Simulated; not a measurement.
# YbMn2Sb2 (P-3m1): relaxation of cell and ions, by script

What cell does YbMn2Sb2 (P-3m1) relax to? The task is a relaxation of cell and ions, for YbMn2Sb2 (P-3m1).

All numbers are computed with an electronic-structure code through its Python package. Level of theory: DFT PBE, plane waves, PAW.

## (1) The structure

The structure is trigonal, space group P-3m1 (No. 164). Conventional cell: a = 4.522 Å, b = 4.522 Å, c = 7.439 Å, α = 90.00°, β = 90.00°, γ = 120.00°. Yb (site symmetry -3m) is surrounded by 6 Sb at 3.25 Å. Mn (site symmetry 3m) has 4 Sb at 2.68 to 2.76 Å as nearest neighbours. Sb (site symmetry 3m) is surrounded by 4 Mn at 2.68 to 2.76 Å.

The script holds or builds the structure itself.

## (2) The script

vcrelax_ybmn2sb2.py

```python
# -*- coding: utf-8 -*-
'''Cell relaxation of YbMn2Sb2.'''

import warnings

import dft as az
from ase import Atoms
from ase.data import atomic_numbers
from ase.io import write
import matplotlib.pyplot as plt
import numpy as np
import spglib

def edges_and_angles(cell):
    cell = np.asarray(cell)
    a, b, c = np.linalg.norm(cell, axis=1)
    cosines = cell[1] @ cell[2] / (b * c), cell[0] @ cell[2] / (a * c), cell[0] @ cell[1] / (a * b)
    return (a, b, c, *np.degrees(np.arccos(cosines)))


def main():
    warnings.simplefilter('ignore', az.DeckWarning)

    lattice = az.Lattice.of(
        (4.522, 0.0, 0.0),
        (-2.261, 3.91616688, 0.0),
        (0.0, 0.0, 7.439),
    )
    sites = [
        ('Yb', (0.0, 0.0, 0.0), 0.0),
        ('Mn', (1 / 3, 2 / 3, 0.62), 4),
        ('Mn', (2 / 3, 1 / 3, 0.38), -4),
        ('Sb', (1 / 3, 2 / 3, 0.26), 0.0),
        ('Sb', (2 / 3, 1 / 3, 0.74), 0.0),
    ]
    crystal = az.Crystal(lattice=lattice)
    for symbol, position, moment in sites:
        crystal = crystal.atom(symbol, position, moment=moment or None)

    # edges free, angles fixed
    job = (
        crystal.calculation()
        .kpoints(7, 7, 4)
        .basis(16 * az.Ha)
        .functional('PBE')
        .spin('collinear')
        .occupations('Fermi-Dirac')  # smearing steadies the SCF of a metal
        .relax(max_steps=60, fix_cell=['angles'], stress_tolerance=0.01)  # relax until the tolerances are met
        .band_table()
    )
    steps = []


    def collect(event):
        if event['event'] == 'relax_step':
            steps.append(event['data'])


    res = job.session().plan().execute(on_event=collect)
    data = res.report
    print('step   energy (eV)     max comp. (eV/A)   P (GPa)  SCF')
    for s in steps:
        print(f'{s["step"]:4d} {s["lagrangian_ev"]:15.5f} {s["allowed_force_max_ev_ang"]:12.4f} {s["pressure_gpa"]:10.3f} {s["n_scf"]:5d}')

    first, last = steps[0], steps[-1]
    symbols = [site.symbol for site in res.lattice.sites]
    print(f'energy gained {first["lagrangian_ev"] - last["lagrangian_ev"]:.4f} eV in {len(steps) - 1} steps')
    for label, vectors in (('before', first['cell_ang']), ('after', res.lattice.cell_ang)):
        print(label, 'a b c (A) {:.4f} {:.4f} {:.4f}  angles {:.2f} {:.2f} {:.2f}'.format(*edges_and_angles(vectors)), f' V = {abs(np.linalg.det(vectors)):.3f} A^3')
    print('final stress xx yy zz (GPa, compression positive):', np.round(np.diag(data['stress_gpa']), 3) + 0.0)

    fig, (top, bottom) = plt.subplots(2, 1, sharex=True, figsize=(4.5, 4))
    top.plot([s['lagrangian_ev'] - last['lagrangian_ev'] for s in steps], 'o-')
    top.set_ylabel('E - E(final) (eV)')
    bottom.semilogy([max(s['allowed_force_max_ev_ang'], 1e-6) for s in steps], 's-')
    bottom.set(xlabel='step', ylabel='largest force (eV/A)')
    fig.tight_layout()
    fig.savefig('relax.png', dpi=100)

    print('atom   start x y z (A)              end x y z (A)')
    for symbol, a, b in zip(symbols, first['positions_ang'], last['positions_ang']):
        print(f'{symbol:3s}', ' '.join(f'{v:8.4f}' for v in a), '  ', ' '.join(f'{v:8.4f}' for v in b))

    relaxed = Atoms(symbols, positions=[site.position_ang for site in res.lattice.sites], cell=res.lattice.cell_ang, pbc=True)
    write('relaxed.vasp', relaxed, format='vasp')

    fractions = [site.position_frac for site in res.lattice.sites]
    numbers = [atomic_numbers[s] for s in symbols]
    for tolerance in (1e-3, 1e-2, 1e-1):
        print(f'space group at {tolerance} A:', spglib.get_spacegroup((res.lattice.cell_ang, fractions, numbers), symprec=tolerance))

    print(f'free energy      {data["free_energy_ev"]:.5f} eV')
    print(f'per atom         {data["free_energy_ev"] / len(res.lattice.sites):.5f} eV')
    print(f'SCF iterations   {data["n_iterations"]}  (converged: {data["converged"]})')

    gap = None if 'band_edges_ev' not in data else data['band_edges_ev'][1] - data['band_edges_ev'][0]
    print('gap on the k mesh:', 'withheld (metal, or smearing too wide to tell)' if gap is None else f'{gap:.3f} eV')
    print('lowest empty less highest filled band, by band count:', round(data['gap_by_band_count_ev'], 3), 'eV')


if __name__ == '__main__':
    main()
```

## (3) Launch

Launch:

```sh
$ python vcrelax_ybmn2sb2.py
```

**Question.** What results will this script give? Wanted: free energy; moment, net / absolute; moves of the relaxation; energy gained; last largest force component; relaxed conventional cell; space group at the end.

As calculated:

```
                                         quantity                                                                       value
                                      free energy                                         -34563.0926 eV (-6912.6185 eV/atom)
                           moment, net / absolute                                                     0.00 / 8.43 μB per cell
                          moves of the relaxation                                                                           5
energy gained (ahead of the last change of basis)                                                               14.1 meV/atom
                     last largest force component                                                                 0.0001 eV/Å
                        relaxed conventional cell  a = 4.438 Å, b = 4.438 Å, c = 7.280 Å, α = 90.00°, β = 90.00°, γ = 120.00°
                           space group at the end                                                                       P-3m1
```

**Reading.** Over 5 moves the cell shrank by 5.7 % in volume, and the space group stayed P-3m1. Reading the output:
- Open f shells: without a Hubbard U, without spin-orbit coupling; the state reached hangs on the start and needn't be the lowest.
- For a metal this k-point mesh is coarse: on a finer one energies can move by several to tens of meV an atom and pressures by half a GPa or more, differences at one mesh by less.
- Energies along a relaxation are free energies. Rows at an unchanged volume are solved on a plane-wave basis chosen afresh for that cell, so the energy jumps there and such rows are no steps of the walk.

**Sources of the measured values.**

Rietveld refinement of room-temperature powder X-ray data gives a = 4.5278 Å and c = 7.4481 Å for Sn-flux crystals, with about 3% Sn present [1], and a = 4.5235 Å and c = 7.4410 Å for an arc-melted polycrystal [2]. The two cells agree to about 0.1% on each axis. Thermal expansion makes them larger than a static, zero-kelvin cell, by roughly a few tenths of a percent in each length. The flux-grown material stays trigonal down to 22 K [1].

Resistivity, susceptibility and heat capacity of the flux-grown crystals show successive transitions, of which the one at 116 K is assigned to antiferromagnetic ordering of the Mn²⁺ lattice; muon spin rotation reveals a more complicated picture [1]. For the arc-melted sample, a calorimetric peak above room temperature was instead taken to suggest ferromagnetic ordering of the Mn moments [2].

The shortest Mn–Mn distance is the least certain of these structural quantities: 3.099 Å in the flux-grown material [1] and 3.304 Å in the arc-melted one [2], both at room temperature. With cells so alike, the 0.205 Å gap must come almost wholly from the refined height of Mn along c, so neither distance is a firm test of a calculated structure.

Sources

[1] "Complex magnetic order in YbMn$_2$Sb$_2$ single crystals observed by $\mu$SR" (2020, arXiv:2004.11438)
[2] "Magnetism and Transport in YbMn2Sb2" (2005, arXiv:cond-mat/0501450)

Run times: two timed runs behind this (inputs of 5 atoms) took 23 min of wall time each, on one thread of Arm Neoverse V1. The hosts were shared, so the times are rough. The program was a development build.
